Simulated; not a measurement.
# TiCo: magnetism under pressure and tension, part 2 of 4

Aim: scale the cell of TiCo and follow its moments, with and without spin polarisation. Methods of the runs shown: PAW.

DFT PBE; a Materials Project cell. Earlier steps stand in the parts before.

### 10 Volume scaled by 0.85, no spin polarisation, PAW

input.yaml reads:

```yaml
crystal:
  lattice:
    - [2.8286480935, 0.0, 0.0]
    - [0.0, 2.8286480935, 0.0]
    - [0.0, 0.0, 2.8286480935]
  atoms:
    - { symbol: Ti, position: [0.0, 0.0, 0.0] }
    - { symbol: Co, position: [0.5, 0.5, 0.5] }
kpoints:
  mp_grid: { grid: [13, 13, 13] }
scf:
  occupations: { method: fermi_dirac, width: 0.03 }
  lower_state_search: "off"
hamiltonian:
  xc: pbe
  pseudopotentials: { kind: paw }
output:
  forces: true
  stress: true
  eigenvalues: true
  write_density: true
  write_potential: true
  elf: true
  volumetric_format: npy
```

Run with:

```
$ dft run input.yaml --threads 1 --pin off --max-ram 3072MiB --backend cpu --events-out ev --progress --plain --runs-dir out
```

Output, cut to the lines that bear on the results:

```text
[...]
Pseudopotentials: kind: paw
Pseudopotential: Ti, paw, valence charge 12, recommended cutoff 420 eV (normal)
Pseudopotential: Co, paw, valence charge 17, recommended cutoff 420 eV (normal)
Functional definition: PBE
[...]
Crystal: 2 atoms, lattice volume = 22.633 Å³
Basis set: ecut = 420 eV, 461 PW (Γ), exchange–correlation on 40×40×40 points (8 copies of the dense FFT grid, shifted against one another)
[...]
--- Stress (GPa, compression-positive) ---
       35.776557       0.000000       0.000000
        0.000000      35.776557       0.000000
        0.000000       0.000000      35.776557
  P = ⅓ Tr σ = 35.7766 GPa (357.766 kbar)
--- Band table (eV; the first three rows and the last of 84) ---
  k-point 0: bands = ["-75.1487", "-38.4390", "-38.4390", "-38.4390", "-36.7884", "-12.8389", "-12.8389", "-12.8389", "11.7742", "15.3664", "15.3664", "18.2968", "18.2968", "18.2968", "21.0203", "21.0203", "23.4326", "23.4326", "23.4326"]
[...]
```

Wall time 2.9 s (1 thread of Arm Neoverse V1, shared host); peak memory 0.33 GiB.

In short: pressure 35.78 GPa; no gap.

Density in a lattice plane of the grid's cell (edges 2.83 and 2.83 Å, at 0.000 of the third edge), which holds Ti.

Values in e/Å³, 12 rows by 12 columns:
```
 9.28  8.05  4.81  1.65  0.41  0.26  0.24  0.26  0.41  1.65  4.81  8.05
 5.88  4.81  2.61  0.91  0.34  0.26  0.25  0.26  0.34  0.91  2.61  4.81
 2.07  1.65  0.91  0.45  0.30  0.27  0.27  0.27  0.30  0.45  0.91  1.65
 0.46  0.41  0.34  0.30  0.28  0.29  0.29  0.29  0.28  0.30  0.34  0.41
 0.26  0.26  0.26  0.27  0.29  0.29  0.29  0.29  0.29  0.27  0.26  0.26
 0.23  0.24  0.25  0.27  0.29  0.29  0.28  0.29  0.29  0.27  0.25  0.24
 0.26  0.26  0.26  0.27  0.29  0.29  0.29  0.29  0.29  0.27  0.26  0.26
 0.46  0.41  0.34  0.30  0.28  0.29  0.29  0.29  0.28  0.30  0.34  0.41
 2.07  1.65  0.91  0.45  0.30  0.27  0.27  0.27  0.30  0.45  0.91  1.65
 5.88  4.81  2.61  0.91  0.34  0.26  0.25  0.26  0.34  0.91  2.61  4.81
 9.28  8.05  4.81  1.65  0.41  0.26  0.24  0.26  0.41  1.65  4.81  8.05
10.25  9.28  5.88  2.07  0.46  0.26  0.23  0.26  0.46  2.07  5.88  9.28
```
Columns run along the first of these edges and rows up along the second, over one cell in 12 and 12 even steps from the bottom left corner. Atoms in the plane (fractional): Ti at (0.00, 0.00).

ELF in the same plane.

Ten even steps from ' ' (0.00) to '@' (0.63):
```
  ::==##%%@@##==::::::------::::::==##@@%%##==::
==++**%%@@%%**==::::::------::::::==**%%@@%%**++
##%%@@@@%%##++--..::--======--::..--++##%%@@@@%%
@@@@@@@@##++--::::--==++++++==--::::--++##@@@@@@
####**++==--::::--==++******++==--::::--==++**##
====----::::::--==++**######**++==--::::::----==
::::::::::::--==++**##########**++==--::::::::::
....::::--==++****##############****++==--::::..
::::----==++****##################****++==----::
------==++****######################****++==----
::::----==++****##################****++==----::
....::::--==++****##############****++==--::::..
::::::::::::--==++**##########**++==--::::::::::
====----::::::--==++**######**++==--::::::----==
####**++==--::::--==++******++==--::::--==++**##
@@@@@@@@##++--::::--==++++++==--::::--++##@@@@@@
##%%@@@@%%##++--..::--======--::..--++##%%@@@@%%
==++**%%@@%%**==::::::------::::::==**%%@@%%**++
  ::==##%%@@##==::::::------::::::==##@@%%##==::
    ::**%%@@##==::..::::--::::..::==##@@%%**::  
```
Columns run along the first of these edges and rows up along the second, over one cell in 24 and 20 even steps from the bottom left corner. Atoms in the plane (fractional): Ti at (0.00, 0.00).

Both are smooth fields of the valence electrons: close to the nuclei they are not physical.

The highest ELF values outside the cores: 0.47 on the Co–Co line, 1.5 Å from Co.

### 11 Volume scaled by 0.9, PAW

input.yaml reads:

```yaml
crystal:
  lattice:
    - [2.8830584621, 0.0, 0.0]
    - [0.0, 2.8830584621, 0.0]
    - [0.0, 0.0, 2.8830584621]
  atoms:
    - { symbol: Ti, position: [0.0, 0.0, 0.0], spin: -1.0 }
    - { symbol: Co, position: [0.5, 0.5, 0.5], spin: 2.0 }
magnetization:
  spin_polarized: true
kpoints:
  mp_grid: { grid: [13, 13, 13] }
scf:
  occupations: { method: fermi_dirac, width: 0.03 }
  lower_state_search: "off"
hamiltonian:
  xc: pbe
  pseudopotentials: { kind: paw }
output:
  forces: true
  stress: true
  eigenvalues: true
  populations: true
```

Run with:

```
$ dft run input.yaml --threads 1 --pin off --max-ram 3072MiB --backend cpu --events-out ev --progress --plain --runs-dir out
```

Output, cut to the lines that bear on the results:

```text
[...]
Pseudopotentials: kind: paw
Pseudopotential: Ti, paw, valence charge 12, recommended cutoff 420 eV (normal)
Pseudopotential: Co, paw, valence charge 17, recommended cutoff 420 eV (normal)
Functional definition: PBE
[...]
Crystal: 2 atoms, lattice volume = 23.964 Å³
Basis set: ecut = 420 eV, 461 PW (Γ), exchange–correlation on 40×40×40 points (8 copies of the dense FFT grid, shifted against one another)
[...]
--- Stress (GPa, compression-positive) ---
       21.476724      -0.000000       0.000000
        0.000000      21.476724       0.000000
        0.000000       0.000000      21.476724
  P = ⅓ Tr σ = 21.4767 GPa (214.767 kbar)
--- Band table (eV; the first three rows and the last of 168) ---
[... band rows left out ...]
[...]
--- Löwdin populations: 2 sites ---
  site symbol       q [e]    m [muB]
     0     Ti     11.8644     0.0424
     1     Co     16.8102     0.7493
  spilling = 0.011221 (of n_electrons = 29.000000)
```

Run time: 11 s. Hardware: 1 thread of Arm Neoverse V1, shared host; peak memory 0.35 GiB.

Read from it: total moment 0.77 μB; site moments Ti1 0.03, Co2 0.77 μB; pressure 21.48 GPa; no gap.

### 12 Volume scaled by 0.9, no spin polarisation, PAW

input.yaml: that of step 11 with these lines changed.

```diff
@@ -6,6 +6,4 @@
   atoms:
-    - { symbol: Ti, position: [0.0, 0.0, 0.0], spin: -1.0 }
-    - { symbol: Co, position: [0.5, 0.5, 0.5], spin: 2.0 }
-magnetization:
-  spin_polarized: true
+    - { symbol: Ti, position: [0.0, 0.0, 0.0] }
+    - { symbol: Co, position: [0.5, 0.5, 0.5] }
 kpoints:
@@ -22,2 +20 @@
   eigenvalues: true
-  populations: true
```

Run with:

```
$ dft run input.yaml --threads 1 --pin off --max-ram 3072MiB --backend cpu --events-out ev --progress --plain --runs-dir out
```

Output, cut to the lines that bear on the results:

```text
[...]
Pseudopotentials: kind: paw
Pseudopotential: Ti, paw, valence charge 12, recommended cutoff 420 eV (normal)
Pseudopotential: Co, paw, valence charge 17, recommended cutoff 420 eV (normal)
Functional definition: PBE
[...]
Crystal: 2 atoms, lattice volume = 23.964 Å³
Basis set: ecut = 420 eV, 461 PW (Γ), exchange–correlation on 40×40×40 points (8 copies of the dense FFT grid, shifted against one another)
[...]
--- Stress (GPa, compression-positive) ---
       19.534653      -0.000000       0.000000
       -0.000000      19.534653       0.000000
        0.000000       0.000000      19.534653
  P = ⅓ Tr σ = 19.5347 GPa (195.347 kbar)
--- Band table (eV; the first three rows and the last of 84) ---
  k-point 0: bands = ["-76.3246", "-39.6109", "-39.6109", "-39.6109", "-38.1612", "-14.2365", "-14.2365", "-14.2365", "10.7063", "14.4555", "14.4555", "17.1529", "17.1529", "17.1529", "19.6928", "19.6928", "21.9240", "21.9240", "21.9240"]
[...]
```

Run time: 2.2 s. Hardware: 1 thread of Arm Neoverse V1, shared host; peak memory 0.32 GiB.

In short: pressure 19.53 GPa; no gap.

### 13 Volume scaled by 0.95, PAW

input.yaml reads:

```yaml
crystal:
  lattice:
    - [2.9354891599, 0.0, 0.0]
    - [0.0, 2.9354891599, 0.0]
    - [0.0, 0.0, 2.9354891599]
  atoms:
    - { symbol: Ti, position: [0.0, 0.0, 0.0], spin: -1.0 }
    - { symbol: Co, position: [0.5, 0.5, 0.5], spin: 2.0 }
magnetization:
  spin_polarized: true
kpoints:
  mp_grid: { grid: [13, 13, 13] }
scf:
  occupations: { method: fermi_dirac, width: 0.03 }
  lower_state_search: "off"
hamiltonian:
  xc: pbe
  pseudopotentials: { kind: paw }
output:
  forces: true
  stress: true
  eigenvalues: true
  populations: true
```

Run with:

```
$ dft run input.yaml --threads 1 --pin off --max-ram 3072MiB --backend cpu --events-out ev --progress --plain --runs-dir out
```

Output, cut to the lines that bear on the results:

```text
[...]
Pseudopotentials: kind: paw
Pseudopotential: Ti, paw, valence charge 12, recommended cutoff 420 eV (normal)
Pseudopotential: Co, paw, valence charge 17, recommended cutoff 420 eV (normal)
Functional definition: PBE
[...]
Crystal: 2 atoms, lattice volume = 25.295 Å³
Basis set: ecut = 420 eV, 485 PW (Γ), exchange–correlation on 40×40×40 points (8 copies of the dense FFT grid, shifted against one another)
[...]
--- Stress (GPa, compression-positive) ---
        9.466566      -0.000000       0.000000
        0.000000       9.466566       0.000000
        0.000000       0.000000       9.466566
  P = ⅓ Tr σ = 9.4666 GPa (94.666 kbar)
--- Band table (eV; the first three rows and the last of 168) ---
[... band rows left out ...]
[...]
--- Löwdin populations: 2 sites ---
  site symbol       q [e]    m [muB]
     0     Ti     11.8480     0.0019
     1     Co     16.8075     0.8965
  spilling = 0.011881 (of n_electrons = 29.000000)
```

It took 11 s on 1 thread of Arm Neoverse V1, shared host; peak memory 0.35 GiB.

In short: total moment 0.86 μB; site moments Ti1 0.00, Co2 0.91 μB; pressure 9.47 GPa; no gap.

### 14 Volume scaled by 0.95, no spin polarisation, PAW

input.yaml: that of step 13 with these lines changed.

```diff
@@ -6,6 +6,4 @@
   atoms:
-    - { symbol: Ti, position: [0.0, 0.0, 0.0], spin: -1.0 }
-    - { symbol: Co, position: [0.5, 0.5, 0.5], spin: 2.0 }
-magnetization:
-  spin_polarized: true
+    - { symbol: Ti, position: [0.0, 0.0, 0.0] }
+    - { symbol: Co, position: [0.5, 0.5, 0.5] }
 kpoints:
@@ -22,2 +20 @@
   eigenvalues: true
-  populations: true
```

Run with:

```
$ dft run input.yaml --threads 1 --pin off --max-ram 3072MiB --backend cpu --events-out ev --progress --plain --runs-dir out
```

Output, cut to the lines that bear on the results:

```text
[...]
Pseudopotentials: kind: paw
Pseudopotential: Ti, paw, valence charge 12, recommended cutoff 420 eV (normal)
Pseudopotential: Co, paw, valence charge 17, recommended cutoff 420 eV (normal)
Functional definition: PBE
[...]
Crystal: 2 atoms, lattice volume = 25.295 Å³
Basis set: ecut = 420 eV, 485 PW (Γ), exchange–correlation on 40×40×40 points (8 copies of the dense FFT grid, shifted against one another)
[...]
--- Stress (GPa, compression-positive) ---
        7.068458       0.000000       0.000000
        0.000000       7.068458       0.000000
        0.000000       0.000000       7.068458
  P = ⅓ Tr σ = 7.0685 GPa (70.685 kbar)
--- Band table (eV; the first three rows and the last of 84) ---
  k-point 0: bands = ["-77.3824", "-40.6657", "-40.6657", "-40.6657", "-39.4069", "-15.5002", "-15.5002", "-15.5002", "9.7670", "13.6290", "13.6290", "16.1218", "16.1218", "16.1218", "18.4959", "18.4959", "20.5651", "20.5651", "20.5651"]
[...]
```

It took 2.2 s on 1 thread of Arm Neoverse V1, shared host; peak memory 0.32 GiB.

In short: pressure 7.07 GPa; no gap.

### 15 Volume scaled by 1.05, PAW

input.yaml reads:

```yaml
crystal:
  lattice:
    - [3.0350723313, 0.0, 0.0]
    - [0.0, 3.0350723313, 0.0]
    - [0.0, 0.0, 3.0350723313]
  atoms:
    - { symbol: Ti, position: [0.0, 0.0, 0.0], spin: -1.0 }
    - { symbol: Co, position: [0.5, 0.5, 0.5], spin: 2.0 }
magnetization:
  spin_polarized: true
kpoints:
  mp_grid: { grid: [13, 13, 13] }
scf:
  occupations: { method: fermi_dirac, width: 0.03 }
  lower_state_search: "off"
hamiltonian:
  xc: pbe
  pseudopotentials: { kind: paw }
output:
  forces: true
  stress: true
  eigenvalues: true
  populations: true
```

Run with:

```
$ dft run input.yaml --threads 1 --pin off --max-ram 3072MiB --backend cpu --events-out ev --progress --plain --runs-dir out
```

Output:

```text
Engine: dft
Pseudopotentials: kind: paw
Pseudopotential: Ti, paw, valence charge 12, recommended cutoff 420 eV (normal)
Pseudopotential: Co, paw, valence charge 17, recommended cutoff 420 eV (normal)
Functional definition: PBE
  parameter kappa = 0.804
  parameter beta = 0.06672455060314922
  exchange = pbe_x(kappa = kappa, mu = beta*pi^2/3)
  correlation = pbe_c(beta = beta)
Crystal: 2 atoms, lattice volume = 27.958 Å³
Basis set: ecut = 420 eV, 515 PW (Γ), exchange–correlation on 48×48×48 points (8 copies of the dense FFT grid, shifted against one another)
Bands: 20, of which v1, the nominal top of the filled ones, is band 15 counted from 1 (14 counted from 0)
Symmetry: 48 space group operations
Space group: Pm-3m (ITA 221), of the structure as read, at distance tolerance 3.0e-5 Å
Magnetic group: BNS 221.92 (UNI 1594), of the structure as read, at distance tolerance 3.0e-5 Å
k-points: 84 of 2197
Non-local potential: Ti, projectors of the file, l = 0: 3, l = 1: 2, l = 2: 3, l = 3: 1
Non-local potential: Co, projectors of the file, l = 0: 3, l = 1: 2, l = 2: 3, l = 3: 1
PAW form: soft (Blöchl's): semilocal exchange-correlation on the pseudo side does not see the compensation charge
PAW one-centre angular grid: Ti, 590 points (default); XC on 64 Gauss nodes
PAW one-centre angular grid: Co, 590 points (default); XC on 64 Gauss nodes
Initial density: superposition of atomic densities (chi_scale 0.1, normalization cell)
Starting moments: Σ|m| = 3 μB on 2 of 2 sites
Initial wavefunctions: pseudopotential atomic-orbital guess
Functional: x = pbe(κ = 0.804, μ = 0.2195149727645171), c = pbe(β = 0.06672455060314922)
SCF iter   1: F=—  HF=-7627.355763 eV  |F-HF|=—  |Δ(HF+E_count)|=         —  Δρ=1.86e-1 (↑2.54e-2 ↓1.86e-1)  dr2=1.10e1  dr2_m=2.43e0  M=0.475 μB ∫|m|=1.111 μB  β_m=0.30  ethr=3.10e-3  ⟨swp⟩=3.8  Hψ=12855  notcnv=0
preconditioner: auto → none  [metal: Δε(μ)=0.010 eV  Ē_g=5.584 eV  σ=0.030 eV  W_gap=0.09  n_scr=6 (ndim 8)  ℏωp=25.3 eV  f_vac=0.000  D(μ)=2.31/eV (n_scr^D=26)  sad-step TF]
SCF iter   2: F=—  HF=-7627.164631 eV  |F-HF|=—  |Δ(HF+E_count)|=   1.91e-1  Δρ=1.21e-1 (↑1.21e-1 ↓1.11e-1)  dr2=9.24e0  dr2_m=1.34e-1  M=0.884 μB ∫|m|=2.015 μB  β_m=0.30  ethr=3.10e-3  ⟨swp⟩=3.2  Hψ=8136  notcnv=0  defer=101
SCF iter   3: F=—  HF=-7626.521061 eV  |F-HF|=—  |Δ(HF+E_count)|=   6.44e-1  Δρ=5.01e-2 (↑2.47e-2 ↓5.01e-2)  dr2=3.99e-1  dr2_m=3.31e-1  M=0.737 μB ∫|m|=1.547 μB  β_m=0.30  ethr=3.10e-3  ⟨swp⟩=2.1  Hψ=7134  notcnv=0  defer=40
SCF iter   4: F=—  HF=-7626.533230 eV  |F-HF|=—  |Δ(HF+E_count)|=   1.22e-2  Δρ=2.97e-2 (↑2.97e-2 ↓1.47e-2)  dr2=1.37e-1  dr2_m=9.28e-2  M=0.825 μB ∫|m|=1.657 μB  β_m=0.30  ethr=1.37e-3  ⟨swp⟩=2.0  Hψ=5341  notcnv=0  defer=27
SCF iter   5: F=—  HF=-7626.570308 eV  |F-HF|=—  |Δ(HF+E_count)|=   3.71e-2  Δρ=3.55e-2 (↑9.68e-3 ↓3.55e-2)  dr2=2.28e-1  dr2_m=1.28e-1  M=0.792 μB ∫|m|=1.480 μB  β_m=0.30  ethr=4.74e-4  ⟨swp⟩=2.7  Hψ=6138  notcnv=0  defer=27
SCF iter   6: F=—  HF=-7626.568460 eV  |F-HF|=—  |Δ(HF+E_count)|=   1.85e-3  Δρ=1.52e-2 (↑1.52e-2 ↓1.10e-2)  dr2=1.13e-2  dr2_m=4.27e-2  M=0.836 μB ∫|m|=1.529 μB  β_m=0.30  ethr=4.74e-4  ⟨swp⟩=2.2  Hψ=4838  notcnv=0  defer=27
SCF iter   7: F=—  HF=-7626.577292 eV  |F-HF|=—  |Δ(HF+E_count)|=   8.83e-3  Δρ=1.26e-2 (↑1.05e-2 ↓1.26e-2)  dr2=1.33e-3  dr2_m=3.41e-2  M=0.840 μB ∫|m|=1.477 μB  β_m=0.30  ethr=3.89e-5  ⟨swp⟩=2.0  Hψ=4510  notcnv=0  defer=27
SCF iter   8: F=—  HF=-7626.583369 eV  |F-HF|=—  |Δ(HF+E_count)|=   6.08e-3  Δρ=9.94e-3 (↑8.89e-3 ↓9.94e-3)  dr2=3.84e-4  dr2_m=2.27e-2  M=0.846 μB ∫|m|=1.451 μB  β_m=0.30  ethr=4.57e-6  ⟨swp⟩=2.0  Hψ=4610  notcnv=0  defer=26
Mixer restart at iter 8: flushing history
spin-set hold released at iteration 8 (site moments contracting): the magnetisation degrees of freedom join the quasi-Newton model from the next iteration; the mixer history was flushed
SCF iter   9: F=—  HF=-7626.587440 eV  |F-HF|=—  |Δ(HF+E_count)|=   4.07e-3  Δρ=8.97e-3 (↑8.97e-3 ↓5.92e-3)  dr2=3.21e-3  dr2_m=1.40e-2  M=0.852 μB ∫|m|=1.436 μB  β_m=0.65  ethr=1.32e-6  ⟨swp⟩=2.1  Hψ=5357  notcnv=0  defer=26
SCF iter  10: F=—  HF=-7626.630491 eV  |F-HF|=—  |Δ(HF+E_count)|=   4.31e-2  Δρ=4.00e-2 (↑1.40e-2 ↓4.00e-2)  dr2=7.25e-1  dr2_m=4.34e-2  M=0.808 μB ∫|m|=1.249 μB  β_m=0.16  ethr=1.32e-6  ⟨swp⟩=3.0  Hψ=7889  notcnv=0  defer=26  recentre
SCF iter  11: F=—  HF=-7626.591963 eV  |F-HF|=—  |Δ(HF+E_count)|=   3.85e-2  Δρ=5.30e-3 (↑5.30e-3 ↓4.67e-3)  dr2=1.27e-4  dr2_m=6.35e-3  M=0.859 μB ∫|m|=1.380 μB  β_m=0.38  ethr=1.32e-6  ⟨swp⟩=2.7  Hψ=8243  notcnv=0  defer=27
SCF iter  12: F=—  HF=-7626.595034 eV  |F-HF|=—  |Δ(HF+E_count)|=   3.07e-3  Δρ=1.30e-3 (↑7.51e-4 ↓1.30e-3)  dr2=7.79e-5  dr2_m=2.68e-4  M=0.874 μB ∫|m|=1.281 μB  β_m=0.45  ethr=4.40e-7  ⟨swp⟩=2.6  Hψ=7103  notcnv=0  defer=27
SCF iter  13: F=—  HF=-7626.595259 eV  |F-HF|=—  |Δ(HF+E_count)|=   2.26e-4  Δρ=8.04e-4 (↑2.24e-4 ↓8.04e-4)  dr2=1.56e-4  dr2_m=5.19e-5  M=0.879 μB ∫|m|=1.252 μB  β_m=0.64  ethr=2.69e-7  ⟨swp⟩=2.0  Hψ=4698  notcnv=0  defer=27
SCF iter  14: F=—  HF=-7626.595300 eV  |F-HF|=—  |Δ(HF+E_count)|=   4.06e-5  Δρ=4.47e-4 (↑1.28e-4 ↓4.47e-4)  dr2=4.77e-5  dr2_m=1.01e-5  M=0.881 μB ∫|m|=1.242 μB  β_m=0.71  ethr=2.69e-7  ⟨swp⟩=2.2  Hψ=4542  notcnv=0  defer=27
SCF iter  15: F=—  HF=-7626.595307 eV  |F-HF|=—  |Δ(HF+E_count)|=   7.41e-6  Δρ=2.08e-4 (↑1.32e-4 ↓2.08e-4)  dr2=3.06e-5  dr2_m=2.27e-6  M=0.882 μB ∫|m|=1.238 μB  β_m=0.66  ethr=1.64e-7  ⟨swp⟩=2.4  Hψ=4939  notcnv=0  defer=27
SCF iter  16: F=—  HF=-7626.595305 eV  |F-HF|=—  |Δ(HF+E_count)|=   1.82e-6  Δρ=1.99e-5 (↑1.99e-5 ↓1.91e-5)  dr2=4.21e-9  dr2_m=9.31e-8  M=0.882 μB ∫|m|=1.236 μB  β_m=0.83  ethr=1.06e-7  ⟨swp⟩=1.9  Hψ=3889  notcnv=0  defer=27
iter 17 did not close the SCF: its close was put off for a magnetic moment that had not settled (scf_convergence_deferred on its scf_iter line)
SCF iter  17: F=-7626.595306 eV  HF=-7626.595306 eV  |F-HF|=8.23e-9  |Δ(HF+E_count)|=   2.45e-7  Δρ=9.06e-6 (↑9.06e-6 ↓7.71e-6)  dr2=8.31e-10  dr2_m=1.76e-8  M=0.882 μB ∫|m|=1.237 μB  β_m=0.91  ethr=1.45e-11  ⟨swp⟩=2.6  Hψ=11702  notcnv=0
SCF iter  18: F=-7626.595306 eV  HF=-7626.595306 eV  |F-HF|=5.46e-11  |Δ(HF+E_count)|=   2.27e-8  Δρ=3.30e-7 (↑2.78e-7 ↓3.30e-7)  dr2=6.03e-11  dr2_m=5.44e-12  M=0.882 μB ∫|m|=1.237 μB  ethr=2.86e-12  ⟨swp⟩=1.0  Hψ=10639  notcnv=0
SCF 1 converged in 18 iterations: F = -7626.595306 eV  dr2 = 6.03e-11
SCF converged after 18 iterations
Magnetization: 0.8816 μB (14.9408 up, 14.0592 down)
Absolute magnetization: 1.2374 μB (∫|ρ↑−ρ↓|, with the PAW one-centre terms)
Spin contamination: 0.0998 ħ² per cell (⟨S²⟩ above its minimum at these occupations)
Per-site moments (μB) at R_I (Å): [(-0.08011719347044602, 1.0842355182569872), (1.056383264395211, 1.0842355182569872)]
Free energy (F): -7626.595306 eV
Harris-Foulkes:  -7626.595306 eV  (|F-HF|=5.46e-11)
Internal energy: -7626.591037 eV  (E = F + TS)
E sigma→0 (E₀):  -7626.593171 eV
Entropy (-TS):   -0.004269 eV (-2.134 meV/atom)
Fermi energy:    15.707143 eV
--- Per-component energies (eV) ---
  E_band       = -431.236832
  E_kinetic    = 726.184429
  E_local      = -3975.640049  (includes V_loc(G=0)·N_el)
  E_nonlocal   = 459.900985
  E_hartree    = 1672.519334
  E_xc         = -256.698626
  E_vxc        = -327.392365  (∫ρ·V_xc dr)
  E_paw        = -2562.319239  (= ΣΔE_a)
  E_vpaw       = -659.328371  (= ΣTr[D̂ρ^β])
  E_aug_tail   = 0.000190  (compensation charges beyond the density's cutoff)
  E_ewald      = -3690.538061
  E_smearing   = -0.004269  (= −TS)
  E_closure    = -0.000000  (closes the sum)
  Σ components = -7626.595306   (vs F -7626.595306, Δ=0.00e0)
--- Forces (eV/Å), atoms counted from 1 ---
  atom   1  Ti    -0.00000000     0.00000000    -0.00000000
  atom   2  Co     0.00000000    -0.00000000    -0.00000000
  max |Σ_I F_I| component: 1.37e-28 eV/Å
--- Stress (GPa, compression-positive) ---
       -7.470069      -0.000000       0.000000
        0.000000      -7.470069       0.000000
        0.000000       0.000000      -7.470069
  P = ⅓ Tr σ = -7.4701 GPa (-74.701 kbar)
--- Band table (eV; the first three rows and the last of 168) ---
  k-point 0 ↑: bands = ["-80.0392", "-43.2984", "-43.2984", "-43.2984", "-41.4497", "-17.5681", "-17.5681", "-17.5681", "8.2028", "11.7144", "11.7144", "13.8724", "13.8724", "13.8724", "16.1535", "16.1535", "18.2376", "18.2376", "18.2376", "24.2319"]
  k-point 1 ↑: bands = ["-80.0391", "-43.2998", "-43.2983", "-43.2983", "-41.4478", "-17.5828", "-17.5670", "-17.5670", "8.3152", "11.7566", "11.7608", "13.8636", "13.8636", "13.8893", "16.1089", "16.1715", "18.0905", "18.0905", "18.2169", "23.6656"]
  k-point 2 ↑: bands = ["-80.0390", "-43.3039", "-43.2980", "-43.2980", "-41.4425", "-17.6234", "-17.5641", "-17.5641", "8.6457", "11.8789", "11.8876", "13.8407", "13.8407", "13.9371", "15.9794", "16.2038", "17.7243", "17.7243", "18.1585", "22.4304"]
  k-point 83 ↓: bands = ["-78.7897", "-42.0954", "-42.0953", "-42.0953", "-41.4404", "-17.8224", "-17.8223", "-17.8223", "13.4166", "13.5011", "13.5011", "13.7324", "13.7510", "13.7510", "15.8733", "15.8733", "18.5628", "18.5628", "22.4883", "22.9339"]
--- Löwdin populations: 2 sites ---
  site symbol       q [e]    m [muB]
     0     Ti     11.8150    -0.1112
     1     Co     16.8087     1.0448
  spilling = 0.012977 (of n_electrons = 29.000000)
```

Run time: 12 s. Hardware: 1 thread of Arm Neoverse V1, shared host; peak memory 0.37 GiB.

Result: total moment 0.88 μB; site moments Ti1 -0.08, Co2 1.06 μB; pressure -7.47 GPa; no gap.

(Part 2 of 4 ends here.)
